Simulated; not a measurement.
# C3H7AlCl2: a spread of methods and bases, part 2 of 2

Gaussian basis; the settings change from run to run.

### 9 PBEsol/cc-pVDZ

Set apart from the defaults: charge +1, multiplicity 2, coordinates scaled by 1.25.

The input, in.yaml:

```yaml
crystal:
  periodic: [false, false, false]
  atoms:
    - {symbol: C, position_ang: [0.192137, 1.325593, -1.272093]}
    - {symbol: C, position_ang: [-0.364918, -0.262996, -0.364451]}
    - {symbol: C, position_ang: [1.095995, -1.482679, -0.172684]}
    - {symbol: Al, position_ang: [-1.343115, 0.268796, 1.805073]}
    - {symbol: Cl, position_ang: [-3.810363, -0.308801, 2.452402]}
    - {symbol: Cl, position_ang: [0.102098, 1.472042, 3.626186]}
    - {symbol: H, position_ang: [0.759485, 1.014730, -2.480037]}
    - {symbol: H, position_ang: [-0.845310, 2.180824, -1.519638]}
    - {symbol: H, position_ang: [1.130977, 2.012100, -0.552537]}
    - {symbol: H, position_ang: [-1.349118, -0.868779, -1.101567]}
    - {symbol: H, position_ang: [0.717353, -2.673625, 0.381714]}
    - {symbol: H, position_ang: [1.652220, -1.761626, -1.393522]}
    - {symbol: H, position_ang: [2.088058, -0.959079, 0.609778]}
basis:
  gaussian: {orbitals: cc-pVDZ}
total_charge: 1
magnetization: {spin_polarized: true, initial_magnetization: 1}
hamiltonian: {xc: {name: PBEsol}}
output: {forces: true}
```

Run with:

```bash
$ dft run in.yaml --threads 4 --pin off --events-out ev --progress --plain --max-ram 11315MiB
```

The program printed, cut to the lines that bear on the results:

```text
Functional definition: PBEsol
  name "PBEsol"
  cite "Perdew et al., Phys. Rev. Lett. 100, 136406 (2008) doi:10.1103/PhysRevLett.100.136406"
  cite "Perdew, Burke & Ernzerhof, Phys. Rev. Lett. 77, 3865 (1996) doi:10.1103/PhysRevLett.77.3865"
  parent pbesol
[...]
1727 factors; their error is unknown
[...]
mean field -34769.14886385 eV, -1277.7426533710 hartree, gradient 3.2e-6 eV, S^2 0.754100; 10 other end points of the search recorded, 0 dependent functions left out
[...]
reference -34769.14891486 eV, -1277.7426552454 hartree; 36, 35 occupied and 95, 96 virtual orbitals, 1727 factors
Total energy: -34769.14891486 eV, -1277.7426552454 hartree
Atom 0 at     0.192137     1.325593    -1.272093 Å, force     0.131874     1.187050     0.291845 eV/Å
Atom 1 at    -0.364918    -0.262996    -0.364451 Å, force     1.370660    -0.889792    -3.396437 eV/Å
[...]
Atom 3 at    -1.343115     0.268796     1.805073 Å, force    -0.267417     0.292037     0.997083 eV/Å
Atom 4 at    -3.810363    -0.308801     2.452402 Å, force     2.602338     0.585617    -0.743956 eV/Å
Atom 5 at     0.102098     1.472042     3.626186 Å, force    -1.485243    -1.264776    -1.944461 eV/Å
Atom 6 at     0.759485     1.014730    -2.480037 Å, force    -1.736792     0.487624     3.570320 eV/Å
Atom 7 at    -0.845310     2.180824    -1.519638 Å, force     3.015063    -2.774053     0.796798 eV/Å
Atom 8 at     1.130977     2.012100    -0.552537 Å, force    -2.836278    -2.253983    -2.103909 eV/Å
Atom 9 at    -1.349118    -0.868779    -1.101567 Å, force     2.624484     1.787059     2.403072 eV/Å
Atom 10 at     0.717353    -2.673625     0.381714 Å, force     0.937195     3.680037    -1.732052 eV/Å
Atom 11 at     1.652220    -1.761626    -1.393522 Å, force    -1.914899     1.048985     3.351205 eV/Å
Atom 12 at     2.088058    -0.959079     0.609778 Å, force    -3.102943    -1.432084    -2.422653 eV/Å
Dipole moment:     0.581463    -0.281546    -1.206782 e Å
```

It took 19 s on 4 threads of Arm Neoverse V2, shared host; peak memory 0.43 GiB.

Largest force 4.189 eV/Å, ⟨S²⟩ 0.754.

### 10 SVWN5/6-31G

This run has charge +1, multiplicity 2, coordinates scaled by 1.12, finite nuclei, relativity set to scalar.

The input, in.yaml:

```yaml
crystal:
  periodic: [false, false, false]
  atoms:
    - {symbol: C, position_ang: [0.172154, 1.187731, -1.139796]}
    - {symbol: C, position_ang: [-0.326966, -0.235644, -0.326548]}
    - {symbol: C, position_ang: [0.982012, -1.328481, -0.154725]}
    - {symbol: Al, position_ang: [-1.203431, 0.240841, 1.617346]}
    - {symbol: Cl, position_ang: [-3.414085, -0.276686, 2.197352]}
    - {symbol: Cl, position_ang: [0.091479, 1.318949, 3.249062]}
    - {symbol: H, position_ang: [0.680498, 0.909198, -2.222113]}
    - {symbol: H, position_ang: [-0.757398, 1.954018, -1.361596]}
    - {symbol: H, position_ang: [1.013356, 1.802842, -0.495073]}
    - {symbol: H, position_ang: [-1.208810, -0.778426, -0.987004]}
    - {symbol: H, position_ang: [0.642748, -2.395568, 0.342015]}
    - {symbol: H, position_ang: [1.480389, -1.578417, -1.248595]}
    - {symbol: H, position_ang: [1.870900, -0.859335, 0.546361]}
basis:
  gaussian: {orbitals: 6-31G, nuclear_model: gaussian}
total_charge: 1
magnetization: {spin_polarized: true, initial_magnetization: 1}
hamiltonian: {xc: {name: SVWN5}, pseudopotentials: {relativity: scalar}}
```

Same command.

The program printed, cut to the lines that bear on the results:

```text
Functional definition: SVWN5
  name "SVWN5"
  cite "Dirac, Proc. Camb. Phil. Soc. 26, 376 (1930) doi:10.1017/S0305004100016108"
  cite "Slater, Phys. Rev. 81, 385 (1951) doi:10.1103/PhysRev.81.385"
  cite "Vosko, Wilk & Nusair, Can. J. Phys. 58, 1200 (1980) doi:10.1139/p80-159"
[...]
1023 factors; integrals over basis functions are off by at most 2.1e-4 eV
[...]
mean field -34795.28939011 eV, -1278.7032999922 hartree, gradient 1.0e-5 eV, S^2 0.751357; 8 other end points of the search recorded, 0 dependent functions left out
reference -34795.28942714 eV, -1278.7033013532 hartree; 36, 35 occupied and 44, 45 virtual orbitals, 1023 factors
Total energy: -34795.28942714 eV, -1278.7033013532 hartree
Relativity: scalar
```

Wall time 2.5 s (4 threads of Arm Neoverse V2, shared host).

⟨S²⟩ 0.751.

### 11 The runs in one table

```
               level  charge  multiplicity              geometry  functions  energy (eV)   time
   B3LYP/def2-mTZVPP       0             1                shaken        168   -34870.839  2.4 s
        PBE0/cc-pVDZ       0             1               relaxed        131   -34856.598  2.7 s
   wB97M-V/def2-TZVP       0             1                shaken        246   -34869.891   62 s
     r2SCAN0/pcseg-2       0             1                shaken        290   -34869.245  8.5 s
          wB97/6-31G      -1             2               relaxed         80   -34946.015  9.5 s
LC-wPBE/ANO-RCC-VTZP       0             1               relaxed        290   -34954.337   13 s
   B3LYP/aug-cc-pVDZ       0             1  shaken, point charge        213   -34872.068    6 s
      PBEsol/cc-pVDZ       1             2                scaled        131   -34769.149   19 s
         SVWN5/6-31G       1             2                scaled         80   -34795.289  2.5 s
```

### 12 Summary of results

This closing draws on all 2 parts.

```
                                         quantity                     value
                                             runs                         9
                                         quickest  B3LYP/def2-mTZVPP, 2.4 s
                                          slowest   wB97M-V/def2-TZVP, 62 s
spread of total energies, same state and geometry                   97.7 eV
```

What this shows: Run time spans a factor of 26, from B3LYP/def2-mTZVPP to wB97M-V/def2-TZVP. The jobs differ in tasks and options as well as level. Total energies at one charge and spin differ by 98 eV between levels, so only differences within one level mean anything. Some of these runs are scalar-relativistic and others not, which shifts the totals of all-electron atoms past neon by several eV an atom and more; core potentials, where a basis has them, take the core out of the total altogether. At the PBE0-D4/def2-TZVP geometry and in the same state, the sound runs without point charges leave forces up to 0.53 eV/Å (PBE0/cc-pVDZ), against 4.1 eV/Å where the atoms were moved.
